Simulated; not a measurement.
# H₂ on a ZrC(100) slab cut from the Fm-3m phase: a line through an energy map

One line of a two-coordinate grid on H₂ on a ZrC(100) slab cut from the Fm-3m phase (24 atoms of substrate and one adsorbate in a 2 × 2 cell): height of the H2 axis above the plane of C21 is varied, at distance H25-H26 = 1.181 Å.

Computed with an electronic-structure code (DFT PBE, scalar-relativistic, plane waves, PAW, unless a step's input says otherwise).

18 further runs of the same task are left out: 18 set aside as unsound or not needed.

### Step 1. The system as given

It takes space group Pmm2 (No. 25, orthorhombic). Conventional cell: a = 6.659 Å, b = 6.659 Å, c = 22.614 Å, α = 90.00°, β = 90.00°, γ = 90.00°. Around Zr (site symmetry 1) lie 5 C at 2.28 to 2.35 Å. C (site symmetry mm2) is surrounded by 5 Zr at 2.28 to 2.35 Å. Zr (site symmetry mm2) has 6 C at 2.28 to 2.35 Å as nearest neighbours. Only part of the 16 independent sites is listed.

Coordinates:

```
CELL_PARAMETERS angstrom
6.65897 0.00000 0.00000
0.00000 6.65897 0.00000
0.00000 0.00000 22.61411
ATOMIC_POSITIONS crystal
Zr 0.00000 0.00000 0.17688
Zr 0.00000 0.50000 0.17688
Zr 0.50000 0.00000 0.17688
Zr 0.50000 0.50000 0.17688
C 0.25000 0.25000 0.17688
C 0.25000 0.75000 0.17688
C 0.75000 0.25000 0.17688
C 0.75000 0.75000 0.17688
Zr 0.25000 0.25000 0.27790
Zr 0.25000 0.75000 0.27790
Zr 0.75000 0.25000 0.27790
Zr 0.75000 0.75000 0.27790
C 0.00000 0.00000 0.27763
C 0.00000 0.50000 0.27763
C 0.50000 0.00000 0.27763
C 0.50000 0.50000 0.27763
Zr 0.00000 0.00000 0.37781
Zr 0.00000 0.50000 0.37781
Zr 0.50000 0.00000 0.37781
Zr 0.50000 0.50000 0.37781
C 0.25000 0.25000 0.38092
C 0.25000 0.75000 0.38092
C 0.75000 0.25000 0.38092
C 0.75000 0.75000 0.38092
H 0.16132 0.25000 0.42912
H 0.33868 0.25000 0.42912
```

This is the geometry of the first run shown, built on a cell relaxed beforehand with the same method.

### Step 2. The scan

Atoms count from 1 in the order of the input.

H2 lies flat over one site of a rigid substrate while its bond length and height are varied.

The axes are (1) distance H25-H26: 8 values from 0.650 to 2.650 Å; (2) height of the H2 axis above the plane of C21: 9 values from 0.45 to 3.60 Å.

Nothing else is relaxed. Points are written as (first, second).

### Step 3. Grid point (1.181 Å, 1.09 Å)

The cell repeats along c, and a dipole correction in the vacuum removes the field between the copies.

The input, input.yaml:

```yaml
crystal:
  lattice:
    - [6.6589726739, 0.0, 0.0]
    - [0.0, 6.6589726739, 0.0]
    - [0.0, 0.0, 22.6141117843]
  atoms:
    - { symbol: Zr, position: [0.0, 0.0, 0.1768807034] }
    - { symbol: Zr, position: [0.0, 0.5, 0.1768807034] }
    - { symbol: Zr, position: [0.5, 0.0, 0.1768807034] }
    - { symbol: Zr, position: [0.5, 0.5, 0.1768807034] }
    - { symbol: C, position: [0.25, 0.25, 0.1768807034] }
    - { symbol: C, position: [0.25, 0.75, 0.1768807034] }
    - { symbol: C, position: [0.75, 0.25, 0.1768807034] }
    - { symbol: C, position: [0.75, 0.75, 0.1768807034] }
    - { symbol: Zr, position: [0.25, 0.25, 0.2778976195] }
    - { symbol: Zr, position: [0.25, 0.75, 0.2778976195] }
    - { symbol: Zr, position: [0.75, 0.25, 0.2778976195] }
    - { symbol: Zr, position: [0.75, 0.75, 0.2778976195] }
    - { symbol: C, position: [0.0, 0.0, 0.27762936] }
    - { symbol: C, position: [0.0, 0.5, 0.27762936] }
    - { symbol: C, position: [0.5, 0.0, 0.27762936] }
    - { symbol: C, position: [0.5, 0.5, 0.27762936] }
    - { symbol: Zr, position: [0.0, 0.0, 0.3778109468] }
    - { symbol: Zr, position: [0.0, 0.5, 0.3778109468] }
    - { symbol: Zr, position: [0.5, 0.0, 0.3778109468] }
    - { symbol: Zr, position: [0.5, 0.5, 0.3778109468] }
    - { symbol: C, position: [0.25, 0.25, 0.380917538] }
    - { symbol: C, position: [0.25, 0.75, 0.380917538] }
    - { symbol: C, position: [0.75, 0.25, 0.380917538] }
    - { symbol: C, position: [0.75, 0.75, 0.380917538] }
    - { symbol: H, position: [0.1613226576, 0.25, 0.4291175297] }
    - { symbol: H, position: [0.3386773424, 0.25, 0.4291175297] }
basis:
  ecutwfc: 420
kpoints:
  mp_grid: { grid: [4, 4, 1] }
hamiltonian:
  xc: pbe
scf:
  occupations: { method: gaussian, width: 0.1 }
output:
  forces: true
  eigenvalues: true
efield:
  axis: 3
  dipole_correction: true
  ramp_width: 0.04
```

Launch:

```
$ dft run input.yaml --threads 4 --pin off --max-ram 12288MiB --backend cpu --events-out ev --progress --plain --runs-dir out
```

Output (excerpt; [...] marks lines left out):

```text
Warning: RAYON_NUM_THREADS=4 ignored (pool sized by the plan → 4); use --threads N
[...]
Pseudopotentials: kind: paw
Pseudopotential: Zr, paw, valence charge 12, recommended cutoff 420 eV (normal), Zr.paw
Pseudopotential: C, paw, valence charge 4, recommended cutoff 420 eV (normal), C.paw
Pseudopotential: H, paw, valence charge 1, recommended cutoff 420 eV (normal), H.paw
Functional definition: PBE
[...]
Crystal: 26 atoms, lattice volume = 1002.753 Å³
Basis set: ecut = 420 eV, 19611 PW (Γ), exchange–correlation on 90×90×320 points (8 copies of the dense FFT grid, shifted against one another)
Bands: 123, of which v1, the nominal top of the filled ones, is band 97 counted from 1 (96 counted from 0)
Symmetry: 4 space group operations
Space group: Pmm2 (ITA 25), of the structure as read, at distance tolerance 1.0e-4 Å
k-points: 9 of 16
[...]
SCF iter   1: F=—  HF=-53259.914501 eV  |F-HF|=—  |Δ(HF+E_count)|=         —  Δρ=4.13e-3  dr2=2.81e0  ethr=1.77e-3  p=-0.065 e·Å  D=-1.17e-2 V/Å  ΔV_dip=0.27 eV  dr2_dipole=1.10e0  V_vac-E_F(+/−)=3.52/3.26 eV  ⟨swp⟩=12.1  Hψ=5558  notcnv=0  defer=6
[...]
SCF iter   9: F=-53259.714207 eV  HF=-53259.714207 eV  |F-HF|=3.37e-8  |Δ(HF+E_count)|=   2.52e-7  Δρ=1.69e-6  dr2=5.84e-8  ethr=5.15e-11  p=0.119 e·Å  D=2.16e-2 V/Å  ΔV_dip=-0.49 eV  dr2_dipole=1.20e-8  V_vac-E_F(+/−)=2.98/3.47 eV  ⟨swp⟩=35.3  Hψ=7215  notcnv=0
[...]
SCF converged after 9 iterations
Free energy (F): -53259.714207 eV
[...]
E sigma→0 (E₀):  -53259.702607 eV
Entropy (-TS):   -0.023200 eV (-0.892 meV/atom)
Fermi energy:    2.583106 eV
Dipole field:    D = 0.021623 V/Å  (p = 0.119823 e·Å, saw-weighted, corrected)
Work function:   Φ+ = 2.9785 eV   Φ− = 3.4675 eV
Levels:          The Fermi level and band energies are counted from a zero that moves with the ramp; work functions are not
[...]
--- Forces (eV/Å), atoms counted from 1 ---
  atom   1  Zr     0.00330748     0.12174076     0.79729966
  atom   2  Zr     0.00330748    -0.12174076     0.79729966
  atom   3  Zr    -0.00330748     0.12174076     0.79729966
  atom   4  Zr    -0.00330748    -0.12174076     0.79729966
  atom   5  C      0.00000000     0.00000000    -0.82277314
  atom   6  C      0.00000000     0.00000000    -0.64056853
  atom   7  C      0.00000000     0.00000000    -0.64889433
  atom   8  C      0.00000000     0.00000000    -0.75850167
[...]
--- Band table (eV; the first three rows and the last of 9) ---
[...]
```

It took 43 s on 4 threads of Intel Xeon at 2.50GHz (Skylake/Cascade Lake), shared host; peak memory 2.6 GiB.

This gives work function 2.98 eV (top face), 3.47 eV (bottom face); dipole along +c 0.120 e·Å per cell.

### Step 4. Changed: n_extra_bands 2

Changes to input.yaml since step 3:

```diff
@@ -40,2 +40,3 @@
   occupations: { method: gaussian, width: 0.1 }
+  n_extra_bands: 2
 output:
```

Launch:

```
$ dft run input.yaml --threads 4 --pin off --max-ram 12288MiB --backend cpu --events-out ev --progress --plain --runs-dir out
```

Output:

```text
Warning: RAYON_NUM_THREADS=4 ignored (pool sized by the plan → 4); use --threads N
scf.n_extra_bands = 2 over 97 filled bands (N_el = 194.0): the run solves 99 bands
Engine: dft, x86_64-unknown-linux-gnu
[... 5 set-up lines as earlier in the session ...]
  parameter kappa = 0.804
  parameter beta = 0.06672455060314922
  exchange = pbe_x(kappa = kappa, mu = beta*pi^2/3)
  correlation = pbe_c(beta = beta)
Crystal: 26 atoms, lattice volume = 1002.753 Å³
Basis set: ecut = 420 eV, 19611 PW (Γ), exchange–correlation on 90×90×320 points (8 copies of the dense FFT grid, shifted against one another)
Bands: 99, of which v1, the nominal top of the filled ones, is band 97 counted from 1 (96 counted from 0)
[... 2 set-up lines as earlier in the session ...]
k-points: 9 of 16
Non-local potential: Zr, projectors of the file, l = 0: 3, l = 1: 2, l = 2: 2, l = 3: 2
Non-local potential: C, projectors of the file, l = 0: 2, l = 1: 2, l = 2: 1
Non-local potential: H, projectors of the file, l = 0: 2, l = 1: 1
PAW form: soft (Blöchl's): semilocal exchange-correlation on the pseudo side does not see the compensation charge
PAW one-centre angular grid: Zr, 590 points (default); XC on 64 Gauss nodes
PAW one-centre angular grid: C, 110 points (default); XC on 64 Gauss nodes
PAW one-centre angular grid: H, 110 points (default); XC on 64 Gauss nodes
Initial density: superposition of atomic densities (neutral atoms: chi_scale 0, normalization atom), corrected by the library's trained network
Initial wavefunctions: pseudopotential atomic-orbital guess
Functional: x = pbe(κ = 0.804, μ = 0.2195149727645171), c = pbe(β = 0.06672455060314922)
SCF iter   1: F=—  HF=-53259.921180 eV  |F-HF|=—  |Δ(HF+E_count)|=         —  Δρ=4.13e-3  dr2=2.80e0  ethr=1.77e-3  p=-0.065 e·Å  D=-1.17e-2 V/Å  ΔV_dip=0.27 eV  dr2_dipole=1.10e0  V_vac-E_F(+/−)=3.52/3.26 eV  ⟨swp⟩=7.6  Hψ=4452  notcnv=0
efield: sawtooth ramp at fractional position 0.7830 (placed from the atoms, in the widest stretch of the axis that holds none; the zero of the levels goes with the place), width 0.0400; the density the first Hamiltonian is built on has a dipole p = -0.065 e·Å; the dipole correction subtracts the counter field D = -1.17e-2 V/Å, which shifts the + side's vacuum level by +0.27 eV against the − side's; the planar-averaged density in the ramp window peaks in size at 1.1e-5 e/Å³
preconditioner: auto → LDOS  [metal: Δε(μ)=0.028 eV  Ē_g=4.847 eV  σ=0.100 eV  W_gap=0.16  n_scr=138 (ndim 8)  ℏωp=11.6 eV  f_vac=0.612  D(μ)=3.77/eV (n_scr^D=4)  β→1.0]
SCF iter   2: F=—  HF=-53259.874447 eV  |F-HF|=—  |Δ(HF+E_count)|=   4.67e-2  Δρ=4.97e-3  dr2=2.28e0  ethr=1.44e-3  p=0.265 e·Å  D=4.78e-2 V/Å  ΔV_dip=-1.08 eV  dr2_dipole=8.13e-1  V_vac-E_F(+/−)=2.65/3.73 eV  ⟨swp⟩=2.8  Hψ=1539  notcnv=0
SCF iter   3: F=—  HF=-53259.711222 eV  |F-HF|=—  |Δ(HF+E_count)|=   1.63e-1  Δρ=6.23e-4  dr2=4.70e-3  ethr=1.18e-3  p=0.118 e·Å  D=2.13e-2 V/Å  ΔV_dip=-0.48 eV  dr2_dipole=1.89e-4  V_vac-E_F(+/−)=3.00/3.48 eV  ⟨swp⟩=2.1  Hψ=1205  notcnv=0
SCF iter   4: F=—  HF=-53259.714736 eV  |F-HF|=—  |Δ(HF+E_count)|=   3.51e-3  Δρ=3.51e-4  dr2=3.11e-3  ethr=2.42e-6  p=0.116 e·Å  D=2.09e-2 V/Å  ΔV_dip=-0.47 eV  dr2_dipole=6.68e-4  V_vac-E_F(+/−)=2.99/3.46 eV  ⟨swp⟩=3.1  Hψ=2002  notcnv=0
SCF iter   5: F=—  HF=-53259.714428 eV  |F-HF|=—  |Δ(HF+E_count)|=   3.08e-4  Δρ=1.13e-4  dr2=2.29e-4  ethr=1.60e-6  p=0.121 e·Å  D=2.18e-2 V/Å  ΔV_dip=-0.49 eV  dr2_dipole=1.85e-5  V_vac-E_F(+/−)=2.98/3.47 eV  ⟨swp⟩=2.0  Hψ=1335  notcnv=0
SCF iter   6: F=—  HF=-53259.714450 eV  |F-HF|=—  |Δ(HF+E_count)|=   2.22e-5  Δρ=3.62e-5  dr2=2.50e-5  ethr=1.18e-7  p=0.120 e·Å  D=2.16e-2 V/Å  ΔV_dip=-0.49 eV  dr2_dipole=3.14e-7  V_vac-E_F(+/−)=2.98/3.47 eV  ⟨swp⟩=2.2  Hψ=1379  notcnv=0
SCF iter   7: F=—  HF=-53259.714205 eV  |F-HF|=—  |Δ(HF+E_count)|=   2.45e-4  Δρ=1.43e-5  dr2=3.88e-6  ethr=1.29e-8  p=0.120 e·Å  D=2.16e-2 V/Å  ΔV_dip=-0.49 eV  dr2_dipole=1.46e-7  V_vac-E_F(+/−)=2.98/3.47 eV  ⟨swp⟩=2.3  Hψ=1372  notcnv=0
SCF iter   8: F=—  HF=-53259.714206 eV  |F-HF|=—  |Δ(HF+E_count)|=   1.48e-6  Δρ=6.02e-6  dr2=6.24e-7  ethr=2.00e-9  p=0.119 e·Å  D=2.16e-2 V/Å  ΔV_dip=-0.49 eV  dr2_dipole=1.51e-8  V_vac-E_F(+/−)=2.98/3.47 eV  ⟨swp⟩=2.7  Hψ=1349  notcnv=0
SCF iter   9: F=-53259.714207 eV  HF=-53259.714207 eV  |F-HF|=4.28e-8  |Δ(HF+E_count)|=   2.88e-7  Δρ=1.74e-6  dr2=5.71e-8  ethr=5.15e-11  p=0.119 e·Å  D=2.16e-2 V/Å  ΔV_dip=-0.49 eV  dr2_dipole=1.20e-8  V_vac-E_F(+/−)=2.98/3.47 eV  ⟨swp⟩=4.6  Hψ=4224  notcnv=0
SCF 1 converged in 9 iterations: F = -53259.714207 eV  dr2 = 5.71e-8
SCF converged after 9 iterations
Free energy (F): -53259.714207 eV
Harris-Foulkes:  -53259.714207 eV  (|F-HF|=4.28e-8)
Internal energy: -53259.691007 eV  (E = F + TS)
E sigma→0 (E₀):  -53259.702607 eV
Entropy (-TS):   -0.023200 eV (-0.892 meV/atom)
Fermi energy:    2.583121 eV
Dipole field:    D = 0.021623 V/Å  (p = 0.119824 e·Å, saw-weighted, corrected)
Work function:   Φ+ = 2.9786 eV   Φ− = 3.4675 eV
Levels:          The Fermi level and band energies are counted from a zero that moves with the ramp; work functions are not
--- Per-component energies (eV) ---
  E_band       = -3005.665464
  E_kinetic    = 5075.642409
  E_local      = -150677.782906  (includes V_loc(G=0)·N_el)
  E_nonlocal   = 1261.182234
  E_hartree    = 72699.943579
  E_xc         = -2542.842709
  E_vxc        = -3039.685431  (∫ρ·V_xc dr)
  E_paw        = -36625.723547  (= ΣΔE_a)
  E_vpaw       = -1027.148698  (= ΣTr[D̂ρ^β])
  E_aug_tail   = -0.001959  (compensation charges beyond the density's cutoff)
  E_efield     = 0.001295  (sawtooth field / dipole correction)
  E_vefield    = 2.248217  (∫n·V_field dr)
  E_ewald      = 57549.890597
  E_smearing   = -0.023200  (= −TS)
  E_closure    = -0.000000  (closes the sum)
  Σ components = -53259.714207   (vs F -53259.714207, Δ=0.00e0)
--- Forces (eV/Å), atoms counted from 1 ---
  atom   1  Zr     0.00330636     0.12174097     0.79728316
  atom   2  Zr     0.00330636    -0.12174097     0.79728316
  atom   3  Zr    -0.00330636     0.12174097     0.79728316
  atom   4  Zr    -0.00330636    -0.12174097     0.79728316
  atom   5  C      0.00000000     0.00000000    -0.82279215
  atom   6  C      0.00000000     0.00000000    -0.64056546
  atom   7  C      0.00000000     0.00000000    -0.64891260
  atom   8  C      0.00000000     0.00000000    -0.75852482
  atom   9  Zr     0.00000000     0.00000000    -0.62849703
  atom  10  Zr     0.00000000     0.00000000    -0.23718879
  atom  11  Zr     0.00000000     0.00000000    -0.18927952
  atom  12  Zr     0.00000000     0.00000000     0.00577462
  atom  13  C      0.07606873     0.02107474     0.28290609
  atom  14  C      0.07606873    -0.02107474     0.28290609
  atom  15  C     -0.07606873     0.02107474     0.28290609
  atom  16  C     -0.07606873    -0.02107474     0.28290609
  atom  17  Zr    -1.15301376    -1.03477067    -0.44117530
  atom  18  Zr    -1.15301376     1.03477067    -0.44117530
  atom  19  Zr     1.15301376    -1.03477067    -0.44117530
  atom  20  Zr     1.15301376     1.03477067    -0.44117530
  atom  21  C      0.00000000     0.00000000     3.34491573
  atom  22  C      0.00000000     0.00000000     0.22581717
  atom  23  C      0.00000000     0.00000000     0.26875826
  atom  24  C      0.00000000     0.00000000     0.03458179
  atom  25  H     -1.94103257     0.00000000    -1.25524374
  atom  26  H      1.94103257     0.00000000    -1.25524374
  max |Σ_I F_I| component: 3.45e-4 eV/Å
--- Band table (eV; the first three rows and the last of 9) ---
  k-point 0: bands = ["-46.1293", "-46.0927", "-46.0922", "-46.0601", "-45.8594", "-45.8183", "-45.8183", "-45.7868", "-45.7386", "-45.6297", "-45.6229", "-45.5827", "-24.5772", "-24.4847", "-24.4844", "-24.4549", "-24.4414", "-24.4092", "-24.3798", "-24.2902", "-24.2054", "-24.1796", "-24.1795", "-24.1742", "-24.1619", "-24.0961", "-24.0937", "-24.0500", "-24.0045", "-23.9804", "-23.9672", "-23.8666", "-23.8573", "-23.8494", "-23.8304", "-23.8155", "-23.8124", "-23.7130", "-23.7084", "-23.7020", "-23.6314", "-23.6264", "-23.6008", "-23.5933", "-23.5735", "-23.5612", "-23.5298", "-23.5235", "-11.7892", "-8.3479", "-7.5137", "-7.4777", "-7.3440", "-6.9279", "-6.5153", "-6.3879", "-6.3853", "-6.1787", "-5.7660", "-5.5475", "-4.1537", "-3.6934", "-2.5636", "-2.4062", "-2.2104", "-1.9312", "-1.7121", "-1.0245", "-0.6514", "-0.5413", "-0.5206", "-0.2472", "-0.2355", "-0.2275", "-0.0377", "0.0394", "0.0537", "0.0628", "0.0887", "0.0898", "0.1985", "0.2110", "0.3215", "0.3691", "0.5015", "0.7233", "0.7508", "0.9000", "1.1432", "1.3600", "1.7954", "2.0523", "2.0532", "2.1797", "2.2600", "2.3092", "2.3527", "2.4885", "2.9745"]
  k-point 1: bands = ["-46.1239", "-46.0976", "-46.0880", "-46.0649", "-45.8535", "-45.8245", "-45.8137", "-45.7914", "-45.7377", "-45.6300", "-45.6203", "-45.5858", "-24.5340", "-24.4610", "-24.4605", "-24.4438", "-24.4041", "-24.3878", "-24.3715", "-24.3003", "-24.2203", "-24.1923", "-24.1730", "-24.1547", "-24.1073", "-24.1027", "-24.1013", "-24.0673", "-24.0218", "-24.0095", "-23.9664", "-23.8956", "-23.8491", "-23.8373", "-23.8360", "-23.8085", "-23.7914", "-23.7726", "-23.6959", "-23.6702", "-23.6505", "-23.6400", "-23.6250", "-23.6201", "-23.6074", "-23.5799", "-23.5521", "-23.5265", "-11.7675", "-8.1378", "-7.3691", "-7.3086", "-7.1484", "-6.8986", "-6.7720", "-6.5775", "-6.4854", "-6.3637", "-6.0106", "-5.8113", "-4.2192", "-3.5414", "-2.1095", "-2.0828", "-1.8448", "-1.6870", "-1.2027", "-0.8822", "-0.5008", "-0.4103", "-0.3785", "-0.3518", "-0.2756", "-0.2686", "-0.1174", "-0.0656", "-0.0585", "-0.0557", "0.0759", "0.1737", "0.2787", "0.3027", "0.3676", "0.4935", "0.5392", "0.5595", "0.7813", "0.8872", "0.9278", "1.0971", "1.3254", "1.4584", "1.5806", "1.6705", "1.7459", "2.0199", "2.2807", "2.7217", "3.0615"]
  k-point 2: bands = ["-46.1118", "-46.1098", "-46.0772", "-46.0758", "-45.8403", "-45.8380", "-45.8026", "-45.8025", "-45.7368", "-45.6304", "-45.6168", "-45.5894", "-24.4689", "-24.4494", "-24.4331", "-24.4062", "-24.4036", "-24.4013", "-24.3059", "-24.2893", "-24.2271", "-24.1759", "-24.1748", "-24.1608", "-24.1316", "-24.1240", "-24.1186", "-24.1170", "-23.9705", "-23.9626", "-23.9385", "-23.9362", "-23.9001", "-23.8897", "-23.8017", "-23.7769", "-23.7561", "-23.7414", "-23.7164", "-23.7157", "-23.6935", "-23.6656", "-23.6578", "-23.6566", "-23.6293", "-23.5991", "-23.5473", "-23.5235", "-11.7455", "-7.6082", "-7.5396", "-6.9957", "-6.9948", "-6.8862", "-6.8598", "-6.7291", "-6.6334", "-6.5987", "-6.3027", "-6.1831", "-4.2678", "-3.3659", "-1.4029", "-1.2991", "-1.2985", "-1.2411", "-0.9965", "-0.9951", "-0.9432", "-0.8286", "-0.5469", "-0.5409", "-0.3262", "0.0946", "0.1333", "0.1538", "0.2678", "0.2762", "0.3379", "0.3580", "0.4014", "0.4036", "0.4205", "0.4344", "0.4531", "0.4613", "0.4911", "0.7457", "0.7655", "0.7680", "0.8883", "0.8898", "1.0683", "1.0918", "1.1116", "1.1551", "2.1691", "2.9747", "3.4636"]
  k-point 8: bands = ["-46.0953", "-46.0938", "-46.0934", "-46.0923", "-45.8230", "-45.8205", "-45.8204", "-45.8202", "-45.7350", "-45.6248", "-45.6183", "-45.5950", "-24.4039", "-24.4014", "-24.3996", "-24.3995", "-24.3483", "-24.2563", "-24.2516", "-24.2444", "-24.2099", "-24.2093", "-24.1798", "-24.1575", "-24.1474", "-24.1412", "-24.1381", "-24.1344", "-23.9540", "-23.9218", "-23.9186", "-23.9148", "-23.9138", "-23.9107", "-23.9004", "-23.8995", "-23.7640", "-23.7453", "-23.7250", "-23.7124", "-23.6917", "-23.6837", "-23.6825", "-23.6805", "-23.6750", "-23.6093", "-23.6076", "-23.5886", "-11.7267", "-7.2858", "-7.2784", "-7.2588", "-7.1879", "-6.7826", "-6.7645", "-6.7044", "-6.4817", "-6.3537", "-6.3524", "-6.3141", "-4.2260", "-3.3422", "-1.7125", "-1.2655", "-1.2651", "-1.2523", "-1.1961", "-1.1387", "-1.0693", "-0.8926", "-0.7307", "-0.3606", "-0.3201", "-0.0535", "-0.0530", "-0.0527", "0.0034", "0.0713", "0.0917", "0.1390", "0.1460", "0.3430", "0.3689", "0.4009", "0.4232", "0.4345", "0.4856", "0.4993", "0.8212", "0.9143", "1.0391", "1.0976", "1.1511", "1.3191", "1.4257", "1.5410", "2.4805", "2.7303", "2.8235"]
```

It took 36 s on 4 threads of Intel Xeon at 2.50GHz (Skylake/Cascade Lake), shared host; peak memory 2.4 GiB.

| run | ending | energy change | gap (eV) | force (eV/Å) | cycles | time |
| --- | --- | --- | --- | --- | --- | --- |
| step 3 | converged | 0 | 0.00 | 3.34 | 9 | 43 s |
| variant | converged | 0.0 meV/atom | 0.00 | 3.34 | 9 | 36 s |

Energy and cycle count are those of the reference, so the change (band count) left the result and the number of cycles as they were.

(Continued in part 2 of 2.)
